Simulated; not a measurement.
# Sb2O3: a trial structure relaxed

Where does this trial cell of Sb2O3 go when cell and atoms are let free?

Method: DFT PBE, scalar-relativistic, plane waves, PAW.

1 further run of the same task is left out (it didn't finish).

**1. The system as given**

The structure is orthorhombic, space group Pmmn (No. 59). Conventional cell: a = 3.354 Å, b = 13.273 Å, c = 4.029 Å, α = 90.00°, β = 90.00°, γ = 90.00°. Sb (site symmetry m) has 3 O at 2.02 to 2.08 Å as nearest neighbours. O (site symmetry m) has 2 Sb at 2.08 Å as nearest neighbours. O (site symmetry mm2) has 2 Sb at 2.02 Å as nearest neighbours.

Structure file:

```cif
data_structure
_symmetry_space_group_name_H-M 'Pmmn:1'
_symmetry_Int_Tables_number 59
_cell_length_a 3.3543
_cell_length_b 13.2730
_cell_length_c 4.0292
_cell_angle_alpha 90.000
_cell_angle_beta 90.000
_cell_angle_gamma 90.000
_cell_volume 179.39
loop_
_atom_site_label
_atom_site_type_symbol
_atom_site_symmetry_multiplicity
_atom_site_Wyckoff_symbol
_atom_site_fract_x
_atom_site_fract_y
_atom_site_fract_z
_atom_site_occupancy
Sb1 Sb 4 e 0.50000 0.36624 0.14656 1
O1 O 4 e 0.00000 0.67780 0.87890 1
O2 O 2 a 0.00000 0.00000 0.09041 1
```

The start is a polymorph listed in a database, not an invented cell.

**2. Probe: one point on a coarse mesh**

The input, input.yaml:

```yaml
crystal:
  lattice:
    - [3.3543179, 0.0, 0.0]
    - [0.0, 13.2729578, 0.0]
    - [0.0, 0.0, 4.02918911]
  atoms:
    - { symbol: Sb, position: [0.5, 0.36623901, 0.14655699] }
    - { symbol: Sb, position: [0.0, 0.13376099, 0.85344301] }
    - { symbol: Sb, position: [0.0, 0.86623901, 0.85344301] }
    - { symbol: Sb, position: [0.5, 0.63376099, 0.14655699] }
    - { symbol: O, position: [0.0, 0.67780298, 0.87889801] }
    - { symbol: O, position: [0.5, 0.82219702, 0.12110199] }
    - { symbol: O, position: [0.0, 0.0, 0.09040804] }
    - { symbol: O, position: [0.5, 0.5, 0.90959196] }
    - { symbol: O, position: [0.5, 0.17780298, 0.12110199] }
    - { symbol: O, position: [0.0, 0.32219702, 0.87889801] }
basis:
  ecutwfc: 420
kpoints:
  mp_grid: { grid: [6, 2, 4] }
hamiltonian:
  xc: pbe
scf:
  occupations: { method: gaussian, width: 0.1 }
  lower_state_search: "off"
output:
  forces: true
  stress: true
  eigenvalues: true
```

On the command line:

```
> dft run input.yaml --threads 1 --pin off --max-ram 2560MiB --backend cpu --events-out ev --progress --plain --runs-dir out
```

The log of the run (excerpt; [...] marks lines left out):

```text
[...]
SCF converged after 9 iterations
Free energy (F): -29338.930466 eV
[...]
E sigma→0 (E₀):  -29338.930466 eV
Fermi energy:    7.961708 eV
[...]
--- Forces (eV/Å), atoms counted from 1 ---
  atom   1  Sb     0.00000000     0.05946154    -0.11531325
  atom   2  Sb    -0.00000000    -0.05946154     0.11531325
  atom   3  Sb    -0.00000000     0.05946154     0.11531325
  atom   4  Sb     0.00000000    -0.05946154    -0.11531325
  atom   5  O     -0.00000000    -0.03368207     0.05352537
  atom   6  O      0.00000000     0.03368207    -0.05352537
  atom   7  O     -0.00000000     0.00000000    -0.16209966
  atom   8  O      0.00000000    -0.00000000     0.16209966
[...]
--- Stress (GPa, compression-positive) ---
        0.259891      -0.000000      -0.000000
       -0.000000       0.098361      -0.000000
       -0.000000      -0.000000       0.276636
  P = ⅓ Tr σ = 0.2116 GPa (2.116 kbar)
--- Band table (eV; the first three rows and the last of 24) ---
[...]
```

Wall time 17 s (1 thread of Arm Neoverse V2, shared host); peak memory 0.48 GiB.

From the probe: pressure 0.2 GPa, largest force 0.16 eV/Å, gap on this mesh 1.54 eV. The coarse relaxation is skipped.

**3. Final relaxation**

Changes to input.yaml since step 2:

```diff
@@ -19,3 +19,3 @@
 kpoints:
-  mp_grid: { grid: [6, 2, 4] }
+  mp_grid: { grid: [8, 2, 8] }
 hamiltonian:
@@ -23,4 +23,3 @@
 scf:
-  occupations: { method: gaussian, width: 0.1 }
-  lower_state_search: "off"
+  occupations: { method: gaussian, width: 0.02 }
 output:
@@ -29 +28,10 @@
   eigenvalues: true
+  write_density: true
+  write_potential: true
+  elf: true
+  volumetric_format: npy
+relax:
+  adjacent_minimum: "off"
+  f_tol: 0.01
+  max_steps: 80
+  cell: { stress_tol: 0.05 }
```

On the command line:

```
> dft run input.yaml --threads 1 --pin off --max-ram 2560MiB --backend cpu --events-out ev --progress --plain --runs-dir out
```

The log of the run:

```text
Warning: RAYON_NUM_THREADS=1 ignored (pool sized by the plan → 1); use --threads N
Engine: dft, aarch64-unknown-linux-gnu
Pseudopotentials: kind: paw
Pseudopotential: Sb, paw, valence charge 15, recommended cutoff 420 eV (normal), Sb.paw
Pseudopotential: O, paw, valence charge 6, recommended cutoff 420 eV (normal), O.paw
Functional definition: PBE
  parameter kappa = 0.804
  parameter beta = 0.06672455060314922
  exchange = pbe_x(kappa = kappa, mu = beta*pi^2/3)
  correlation = pbe_c(beta = beta)
Crystal: 10 atoms, lattice volume = 179.386 Å³
Basis set: ecut = 420 eV, 3515 PW (Γ), exchange–correlation on 48×180×54 points (8 copies of the dense FFT grid, shifted against one another)
Bands: 58, of which v1, the nominal top of the filled ones, is band 48 counted from 1 (47 counted from 0)
Symmetry: 8 space group operations
Space group: Pmmn (ITA 59), of the structure as read, at distance tolerance 5.6e-5 Å
k-points: 50 of 128
Non-local potential: Sb, projectors of the file, l = 0: 2, l = 1: 2, l = 2: 2, l = 3: 2
Non-local potential: O, projectors of the file, l = 0: 2, l = 1: 2, l = 2: 1
PAW form: soft (Blöchl's): semilocal exchange-correlation on the pseudo side does not see the compensation charge
PAW one-centre angular grid: Sb, 590 points (default); XC on 64 Gauss nodes
PAW one-centre angular grid: O, 110 points (default); XC on 64 Gauss nodes
Initial density: superposition of atomic densities (neutral atoms: chi_scale 0, normalization atom), corrected by the library's trained network
Initial wavefunctions: pseudopotential atomic-orbital guess
Functional: x = pbe(κ = 0.804, μ = 0.2195149727645171), c = pbe(β = 0.06672455060314922)
SCF iter   1: F=—  HF=-29338.932708 eV  |F-HF|=—  |Δ(HF+E_count)|=         —  Δρ=2.70e-3  dr2=1.59e-2  ethr=1.77e-3  ⟨swp⟩=6.2  Hψ=11486  notcnv=0
preconditioner: auto → Resta (q_TF=auto, 2.458 Å⁻¹)  ε∞=4.4  [insulator: Δε(μ)=1.537 eV  Ē_g=11.271 eV  σ=0.020 eV  W_gap=1.00  n_scr=46 (ndim 8)  ℏωp=20.7 eV  f_vac=0.083  D(μ)=0.00/eV (n_scr^D=0)  ε∞_Penn≈4.4]
SCF iter   2: F=—  HF=-29338.931317 eV  |F-HF|=—  |Δ(HF+E_count)|=   1.39e-3  Δρ=1.45e-3  dr2=3.18e-3  ethr=1.66e-5  ⟨swp⟩=2.4  Hψ=6072  notcnv=0  defer=240
SCF iter   3: F=—  HF=-29338.932515 eV  |F-HF|=—  |Δ(HF+E_count)|=   1.20e-3  Δρ=8.17e-4  dr2=1.60e-3  ethr=3.31e-6  ⟨swp⟩=2.0  Hψ=4131  notcnv=0  defer=240
SCF iter   4: F=—  HF=-29338.932721 eV  |F-HF|=—  |Δ(HF+E_count)|=   2.06e-4  Δρ=2.99e-4  dr2=1.86e-4  ethr=1.66e-6  ⟨swp⟩=2.0  Hψ=3758  notcnv=0  defer=240
SCF iter   5: F=—  HF=-29338.932818 eV  |F-HF|=—  |Δ(HF+E_count)|=   9.66e-5  Δρ=1.14e-4  dr2=3.64e-5  ethr=1.94e-7  ⟨swp⟩=2.0  Hψ=3656  notcnv=0  defer=240
SCF iter   6: F=—  HF=-29338.932684 eV  |F-HF|=—  |Δ(HF+E_count)|=   1.34e-4  Δρ=7.83e-5  dr2=9.42e-6  ethr=3.80e-8  ⟨swp⟩=2.0  Hψ=3778  notcnv=0  defer=240
SCF iter   7: F=—  HF=-29338.932690 eV  |F-HF|=—  |Δ(HF+E_count)|=   5.40e-6  Δρ=2.99e-5  dr2=1.90e-6  ethr=9.81e-9  ⟨swp⟩=2.0  Hψ=3954  notcnv=0  defer=240
SCF iter   8: F=—  HF=-29338.932692 eV  |F-HF|=—  |Δ(HF+E_count)|=   2.49e-6  Δρ=7.89e-6  dr2=1.58e-7  ethr=1.98e-9  ⟨swp⟩=2.0  Hψ=3663  notcnv=0  defer=240
SCF iter   9: F=-29338.932692 eV  HF=-29338.932692 eV  |F-HF|=1.28e-8  |Δ(HF+E_count)|=   3.29e-7  Δρ=1.70e-6  dr2=6.15e-9  ethr=1.04e-10  ⟨swp⟩=14.2  Hψ=21315  notcnv=0
SCF 1 converged in 9 iterations: F = -29338.932692 eV  dr2 = 6.15e-9
relax step   1: F+E_penalty+E_count = -29338.93269241 eV  Δ(F+E_penalty+E_count) = +0.000e0 eV  max|allowed force component| = 1.605e-1 eV/Å  Δτ_max = 0.0000 Å  P = +0.204 GPa  Ω = 179.386 Å³  (9 SCF iters, dr2 threshold 1.00e-7 eV, accepted)
[... from here on, the SCF cycles and remarks between the steps are left out ...]
relax step   2: F+E_penalty+E_count = -29338.93103200 eV  Δ(F+E_penalty+E_count) = +1.660e-3 eV  max|allowed force component| = 1.003e-1 eV/Å  Δτ_max = 0.0445 Å  P = -0.595 GPa  Ω = 185.387 Å³  energy of the carried Pulay correction = -1.585e-2 eV  (7 SCF iters, dr2 threshold 1.00e-6 eV, accepted)
relax step   3: F+E_penalty+E_count = -29338.93947899 eV  Δ(F+E_penalty+E_count) = -8.447e-3 eV  max|allowed force component| = 6.534e-2 eV/Å  Δτ_max = 0.0482 Å  P = +0.097 GPa  Ω = 185.133 Å³  energy of the carried Pulay correction = -1.519e-2 eV  (7 SCF iters, dr2 threshold 1.00e-6 eV, accepted)
relax step   4: F+E_penalty+E_count = -29338.94277561 eV  Δ(F+E_penalty+E_count) = -3.297e-3 eV  max|allowed force component| = 2.861e-2 eV/Å  Δτ_max = 0.0443 Å  P = +0.153 GPa  Ω = 185.281 Å³  energy of the carried Pulay correction = -1.558e-2 eV  (8 SCF iters, dr2 threshold 2.67e-7 eV, accepted)
relax step   5: F+E_penalty+E_count = -29338.94298881 eV  Δ(F+E_penalty+E_count) = -2.132e-4 eV  max|allowed force component| = 4.657e-2 eV/Å  Δτ_max = 0.0493 Å  P = -0.081 GPa  Ω = 185.608 Å³  energy of the carried Pulay correction = -1.643e-2 eV  (8 SCF iters, dr2 threshold 1.47e-7 eV, accepted)
relax step   6: F+E_penalty+E_count = -29338.94354120 eV  Δ(F+E_penalty+E_count) = -5.524e-4 eV  max|allowed force component| = 8.033e-3 eV/Å  Δτ_max = 0.0049 Å  P = -0.004 GPa  Ω = 185.609 Å³  energy of the carried Pulay correction = -1.643e-2 eV  (6 SCF iters, dr2 threshold 1.36e-7 eV, accepted)
relax step   7: F+E_penalty+E_count = -29338.94370792 eV  Δ(F+E_penalty+E_count) = -1.667e-4 eV  max|allowed force component| = 5.573e-4 eV/Å  Δτ_max = 0.0010 Å  P = -0.000 GPa  Ω = 185.558 Å³  energy of the carried Pulay correction = -1.630e-2 eV  (7 SCF iters, dr2 threshold 6.64e-9 eV, accepted)
relax step   8: F+E_penalty+E_count = -29338.96603407 eV  Δ(F+E_penalty+E_count) = -2.233e-2 eV  max|allowed force component| = 1.131e-3 eV/Å  Δτ_max = 0.0000 Å  P = +0.182 GPa  Ω = 185.558 Å³  stress off target by 3.34e-1 GPa  SCF on the basis re-selected at this cell (its energy is not comparable with the rows above)  (7 SCF iters)
relax step   9: F+E_penalty+E_count = -29338.96325541 eV  Δ(F+E_penalty+E_count) = +2.779e-3 eV  max|allowed force component| = 5.746e-3 eV/Å  Δτ_max = 0.0198 Å  P = +0.081 GPa  Ω = 187.626 Å³  energy of the carried Pulay correction = -5.746e-3 eV  (7 SCF iters, dr2 threshold 2.79e-7 eV, accepted)
relax step  10: F+E_penalty+E_count = -29338.96049134 eV  Δ(F+E_penalty+E_count) = +2.764e-3 eV  max|allowed force component| = 8.651e-3 eV/Å  Δτ_max = 0.0087 Å  P = -0.063 GPa  Ω = 188.733 Å³  energy of the carried Pulay correction = -8.941e-3 eV  (7 SCF iters, dr2 threshold 3.52e-8 eV, accepted)
relax step  11: F+E_penalty+E_count = -29338.96061510 eV  Δ(F+E_penalty+E_count) = -1.238e-4 eV  max|allowed force component| = 4.079e-3 eV/Å  Δτ_max = 0.0029 Å  P = -0.035 GPa  Ω = 188.703 Å³  energy of the carried Pulay correction = -8.868e-3 eV  (7 SCF iters, dr2 threshold 1.58e-8 eV, accepted)
relax step  12: F+E_penalty+E_count = -29338.97048382 eV  Δ(F+E_penalty+E_count) = -9.869e-3 eV  max|allowed force component| = 4.393e-3 eV/Å  Δτ_max = 0.0000 Å  P = +0.003 GPa  Ω = 188.703 Å³  stress off target by 1.00e-1 GPa  SCF on the basis re-selected at this cell (its energy is not comparable with the rows above)  (6 SCF iters)
relax step  13: F+E_penalty+E_count = -29338.96820461 eV  Δ(F+E_penalty+E_count) = +2.279e-3 eV  max|allowed force component| = 2.381e-3 eV/Å  Δτ_max = 0.0159 Å  P = +0.032 GPa  Ω = 189.768 Å³  energy of the carried Pulay correction = -2.957e-3 eV  (8 SCF iters, dr2 threshold 2.50e-8 eV, accepted)
relax step  14: F+E_penalty+E_count = -29338.96712687 eV  Δ(F+E_penalty+E_count) = +1.078e-3 eV  max|allowed force component| = 4.312e-3 eV/Å  Δτ_max = 0.0073 Å  P = -0.021 GPa  Ω = 190.166 Å³  energy of the carried Pulay correction = -4.061e-3 eV  (9 SCF iters, accepted)
relax step  15: F+E_penalty+E_count = -29338.97142822 eV  Δ(F+E_penalty+E_count) = -4.301e-3 eV  max|allowed force component| = 4.505e-3 eV/Å  Δτ_max = 0.0000 Å  P = -0.013 GPa  Ω = 190.166 Å³  stress off target by 4.99e-2 GPa  SCF on the basis re-selected at this cell (its energy is not comparable with the rows above)  (6 SCF iters)
basis re-selected at this cell: Δ(F+E_penalty+E_count) = -4.301e-3 eV, ΔP = +0.007 GPa vs the last step (what re-selecting the basis moved, of the pressure what is left beyond the Pulay correction that the steps carried, after the strain that the cell walked since its last selection, with what the two solves' SCF thresholds leave and, on support functions, any second-order correction that the steps lacked; it is no measure of the basis error at this ecutwfc). This SCF's stress stands 4.99e-2 GPa from its target on what of the cell is left free (relax.cell.stress_tol is 5.00e-2 GPa) and its largest allowed force component is 4.50e-3 eV/Å (relax.f_tol is 1.00e-2 eV/Å): within both
SCF converged after 6 iterations
Free energy (F): -29338.971428 eV
Harris-Foulkes:  -29338.971428 eV  (|F-HF|=5.82e-11)
Internal energy: -29338.971428 eV  (E = F + TS)
E sigma→0 (E₀):  -29338.971428 eV
Fermi energy:    7.214335 eV
--- Per-component energies (eV) ---
  E_band       = -932.052023
  E_kinetic    = 1873.320229
  E_local      = -10073.651263  (includes V_loc(G=0)·N_el)
  E_nonlocal   = 1742.993074
  E_hartree    = 4333.571410
  E_xc         = -993.713414
  E_vxc        = -945.779426  (∫ρ·V_xc dr)
  E_paw        = -19252.265781  (= ΣΔE_a)
  E_vpaw       = -2196.091518  (= ΣTr[D̂ρ^β])
  E_aug_tail   = 0.014375  (compensation charges beyond the density's cutoff)
  E_ewald      = -6969.240058
  E_smearing   = -0.000000  (= −TS)
  E_closure    = -0.000000  (closes the sum)
  Σ components = -29338.971428   (vs F -29338.971428, Δ=0.00e0)
--- Forces (eV/Å), atoms counted from 1 ---
  atom   1  Sb     0.00000000    -0.00384651    -0.00450456
  atom   2  Sb    -0.00000000     0.00384651     0.00450456
  atom   3  Sb    -0.00000000    -0.00384651     0.00450456
  atom   4  Sb     0.00000000     0.00384651    -0.00450456
  atom   5  O     -0.00000000    -0.00356910    -0.00018554
  atom   6  O      0.00000000     0.00356910     0.00018554
  atom   7  O     -0.00000000     0.00000000    -0.00270783
  atom   8  O      0.00000000    -0.00000000     0.00270783
  atom   9  O      0.00000000    -0.00356910     0.00018554
  atom  10  O     -0.00000000     0.00356910    -0.00018554
  max |Σ_I F_I| component: 4.34e-19 eV/Å
--- Stress (GPa, compression-positive) ---
       -0.019663       0.000000      -0.000000
        0.000000      -0.049924       0.000000
       -0.000000       0.000000       0.029719
  P = ⅓ Tr σ = -0.0133 GPa (-0.133 kbar)
--- Band table (eV; the first three rows and the last of 50) ---
  k-point 0: bands = ["-22.6370", "-22.6208", "-22.6003", "-22.5862", "-22.5385", "-22.5358", "-22.5265", "-22.5240", "-22.5089", "-22.5067", "-22.4832", "-22.4807", "-22.4368", "-22.4281", "-22.4276", "-22.4268", "-22.4243", "-22.4240", "-22.4230", "-22.4152", "-12.8342", "-12.5563", "-12.2093", "-11.5752", "-11.0214", "-10.6446", "-2.4298", "-1.7426", "-1.2255", "-0.2172", "1.2602", "1.7217", "1.8304", "1.9228", "2.0776", "2.5540", "2.7233", "3.2845", "3.5665", "3.6438", "4.0537", "4.1229", "4.3548", "4.7288", "4.9238", "4.9836", "5.0217", "5.3616", "8.8517", "9.0432", "9.7851", "9.9360", "10.2104", "10.4879", "12.1332", "12.6622", "13.0185", "13.3009"]
[... 3 lines left out ...]
--- Relaxed structure (12 steps of the walk, 12 accepted, 3 SCFs on fresh bases) ---
  F+E_penalty+E_count = -29338.97142822 eV   max|allowed force component| = 4.505e-3 eV/Å   (the final SCF, on the basis selected at the relaxed cell)
  cell:  # Å, volume = 190.1660 Å³
    - [3.3519867117791153, -3.593898294594108e-33, 4.32985341339393e-32]
    - [-1.0934840355549397e-32, 13.319236331313991, -4.466903618197612e-32]
    - [5.035886314533826e-32, -1.355990102964195e-32, 4.259427590516409]
  atoms:
    - { symbol: Sb, position: [0.5, 0.36356434229284373, 0.1625335052192212] }
    - { symbol: Sb, position: [2.7444620870542846e-33, 0.13643565770715627, 0.8374664947807791] }
    - { symbol: Sb, position: [1.1385625903400383e-34, 0.863564342292844, 0.8374664947807791] }
    - { symbol: Sb, position: [0.5, 0.6364356577071563, 0.1625335052192212] }
    - { symbol: O, position: [-2.663019660955439e-34, 0.6751069904676534, 0.9044687430450791] }
    - { symbol: O, position: [0.5, 0.8248930095323469, 0.09553125695492103] }
    - { symbol: O, position: [4.126090026931029e-33, 2.6139214817315186e-20, 0.030957338901666825] }
    - { symbol: O, position: [0.5, 0.5000000000000001, 0.9690426610983331] }
    - { symbol: O, position: [0.5, 0.17510699046765332, 0.09553125695492103] }
    - { symbol: O, position: [1.89811872727097e-33, 0.32489300953234657, 0.9044687430450791] }
```

Wall time 11 min (1 thread of Arm Neoverse V2, shared host); peak memory 0.67 GiB.

Relaxation path:

```
step  energy from step 1 (eV/cell)  largest force component (eV/Å)  pressure (GPa)  volume (Å³)
   1                        0.0000                          0.1605            0.20       179.39
   2                        0.0017                          0.1003           -0.60       185.39
   3                       -0.0068                          0.0653            0.10       185.13
   4                       -0.0101                          0.0286            0.15       185.28
   5                       -0.0103                          0.0466           -0.08       185.61
   6                       -0.0108                          0.0080            0.00       185.61
   7                       -0.0110                          0.0006            0.00       185.56
   8                       -0.0333                          0.0011            0.18       185.56
   9                       -0.0306                          0.0057            0.08       187.63
  10                       -0.0278                          0.0087           -0.06       188.73
  11                       -0.0279                          0.0041           -0.03       188.70
  12                       -0.0378                          0.0044            0.00       188.70
  13                       -0.0355                          0.0024            0.03       189.77
  14                       -0.0344                          0.0043           -0.02       190.17
  15                       -0.0387                          0.0045           -0.01       190.17
```

Step 1 is the start. Steps 8, 12, 15 each repeat the geometry before them on a plane-wave basis chosen anew, so the energy can jump there without any move. The walk judges its steps with a correction for the finite basis (Pulay term) that this column leaves out, so accepted steps can climb here and lower ones be refused.

|  | before | after | change |
| --- | --- | --- | --- |
| a (Å) | 3.354 | 3.352 | -0.1 % |
| b (Å) | 13.273 | 13.319 | +0.3 % |
| c (Å) | 4.029 | 4.259 | +5.7 % |
| volume (Å³/atom) | 17.94 | 19.02 | +6.0 % |
| shortest distance (Å) | 2.016 | 1.995 | -1.0 % |
| space group (0.01 Å) | Pmmn | Pmmn | same |

The run keeps the 8 symmetry operations of the start, so it could not have lowered the symmetry.

Density in a lattice plane of the grid's cell (edges 13.32 and 4.26 Å, at 0.000 of the third edge), which holds Sb and O.

Ten even steps from ' ' (0.00 e/Å³) to '@' (18.32 e/Å³):
```
    ..@@==    ..::              ::..    ==@@..  
                                                
                                                
                                                
..                                              
--..          ..::              ::..          ..
```
Columns run along the first of these edges and rows up along the second, over one cell in 24 and 6 even steps from the bottom left corner. Atoms in the plane (fractional): Sb at (0.14, 0.84), Sb at (0.86, 0.84), O at (0.68, 0.90), O at (0.00, 0.03), O at (0.32, 0.90).

ELF in the same plane.

Values, 6 rows by 12 columns:
```
0.66 0.20 0.03 0.40 0.71 0.24 0.01 0.24 0.71 0.40 0.03 0.20
0.09 0.48 0.43 0.12 0.65 0.07 0.00 0.07 0.65 0.12 0.43 0.48
0.01 0.67 0.84 0.04 0.02 0.02 0.00 0.02 0.02 0.04 0.84 0.67
0.38 0.02 0.03 0.01 0.08 0.06 0.01 0.06 0.08 0.01 0.03 0.02
0.85 0.22 0.09 0.08 0.32 0.07 0.02 0.07 0.32 0.08 0.09 0.22
0.29 0.25 0.26 0.43 0.71 0.14 0.02 0.14 0.71 0.43 0.26 0.25
```
Columns run along the first of these edges and rows up along the second, over one cell in 12 and 6 even steps from the bottom left corner. Atoms in the plane (fractional): Sb at (0.14, 0.84), Sb at (0.86, 0.84), O at (0.68, 0.90), O at (0.00, 0.03), O at (0.32, 0.90).

Both are smooth fields of the valence electrons: close to the nuclei they are not physical.

Outside the cores ELF peaks at 0.88 beside O, off the lines to its neighbours, 0.6 Å from O; 0.86 beside Sb, off the lines to its neighbours, 1.4 Å from Sb; 0.85 in the shell around O, 0.7 Å from O.

(Part 1 of 2 ends here.)
